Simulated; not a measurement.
Program: an electronic-structure code.

The input (input.yaml):

```yaml
crystal:
  lattice:
    - [6.36, 0.0, 0.0]
    - [-3.18, 5.507922, 0.0]
    - [0.0, 0.0, 16.52025]
  atoms:
    - { symbol: Ga, position: [0.1666667, 0.3333333, 0.0605318] }
    - { symbol: Ga, position: [0.3330888, 0.16636896, 0.21646505] }
    - { symbol: "N", position: [0.16686354, 0.3338018, 0.21825242] }
    - { symbol: "N", position: [0.37170502, 0.17257101, 0.43113472] }
    - { symbol: Ga, position: [0.1666667, 0.8333333, 0.0605318] }
    - { symbol: Ga, position: [0.33450368, 0.66789267, 0.20654339] }
    - { symbol: "N", position: [0.16669264, 0.83304951, 0.2208853] }
    - { symbol: "N", position: [0.17040522, 0.53102688, 0.5974436] }
    - { symbol: Ga, position: [0.6666667, 0.3333333, 0.0605318] }
    - { symbol: Ga, position: [0.83296821, 0.16573028, 0.21233581] }
    - { symbol: "N", position: [0.66688388, 0.3336638, 0.21854749] }
    - { symbol: "N", position: [0.4008274, 0.12205867, 0.4925361] }
    - { symbol: Ga, position: [0.6666667, 0.8333333, 0.0605318] }
    - { symbol: Ga, position: [0.83345305, 0.66789022, 0.20960177] }
    - { symbol: "N", position: [0.66637897, 0.83316427, 0.22342647] }
    - { symbol: "N", position: [1.03069285, 0.46561081, 0.54944453] }
    - { symbol: Cl, position: [0.70158635, 0.80385167, 0.68696212] }
    - { symbol: Cl, position: [1.05859222, 0.97530258, 0.71972923] }
basis:
  ecutwfc: 420.0
kpoints:
  mp_grid: { grid: [3, 3, 1] }
hamiltonian:
  xc: pbe
  pseudopotentials: { kind: paw, paw: { folder: soft_1 } }
scf:
  occupations: { method: gaussian, width: 0.05 }
  lower_state_search: "off"
  max_iter: 85
neb:
  images: 3
  f_tol: 0.05
  initial_path: idpp
  max_iterations: 8
  constraints: [{ sites: [0, 4, 8, 12] }]
  final_atoms:
    - { symbol: Ga, position: [0.1666667, 0.3333333, 0.0605318] }
    - { symbol: Ga, position: [0.33296821, 0.16573028, 0.21233581] }
    - { symbol: "N", position: [0.16688388, 0.3336638, 0.21854749] }
    - { symbol: "N", position: [0.53069285, 0.46561081, 0.54944453] }
    - { symbol: Ga, position: [0.1666667, 0.8333333, 0.0605318] }
    - { symbol: Ga, position: [0.33345305, 0.66789022, 0.20960177] }
    - { symbol: "N", position: [0.16637897, 0.83316427, 0.22342647] }
    - { symbol: "N", position: [0.53069285, 0.46561081, 0.54944453] }
    - { symbol: Ga, position: [0.6666667, 0.3333333, 0.0605318] }
    - { symbol: Ga, position: [0.8330888, 0.16636896, 0.21646505] }
    - { symbol: "N", position: [0.66686354, 0.3338018, 0.21825242] }
    - { symbol: "N", position: [0.53069285, 0.46561081, 0.54944453] }
    - { symbol: Ga, position: [0.6666667, 0.8333333, 0.0605318] }
    - { symbol: Ga, position: [0.83450368, 0.66789267, 0.20654339] }
    - { symbol: "N", position: [0.66669264, 0.83304951, 0.2208853] }
    - { symbol: "N", position: [0.9008274, 0.12205867, 0.4925361] }
    - { symbol: Cl, position: [1.20158635, 0.80385167, 0.68696212] }
    - { symbol: Cl, position: [1.55859222, 0.97530258, 0.71972923] }
  order_check: true
  spring: -5.0
```

Launched with:

```bash
$ dft run input.yaml --threads 4 --pin off --max-ram 10240MiB --backend cpu --events-out ev --progress --plain --runs-dir out
```

**Question.** Does this input run?

**Answer.** The input was rejected before any iteration.

```
Error: 2 input errors — fix all and re-run
  1. invalid value for `neb.spring`: must be finite and > 0; got -5 eV/Å²
  2. invalid value for `neb.final_atoms`: atoms 3 and 7 coincide, 0.00e0 Å apart — within crystal.symmetry.tolerance (1e-5 of a cell vector) on every axis, the bar that crystal.atoms meet: set the two apart
```

Time and hardware: the PBE path search behind this (18 atoms in its input) lasted 0.03 s of wall time on 4 threads of Intel Xeon Platinum 8259CL (Skylake/Cascade Lake). The host was shared, so the time is rough. The program was a development build.
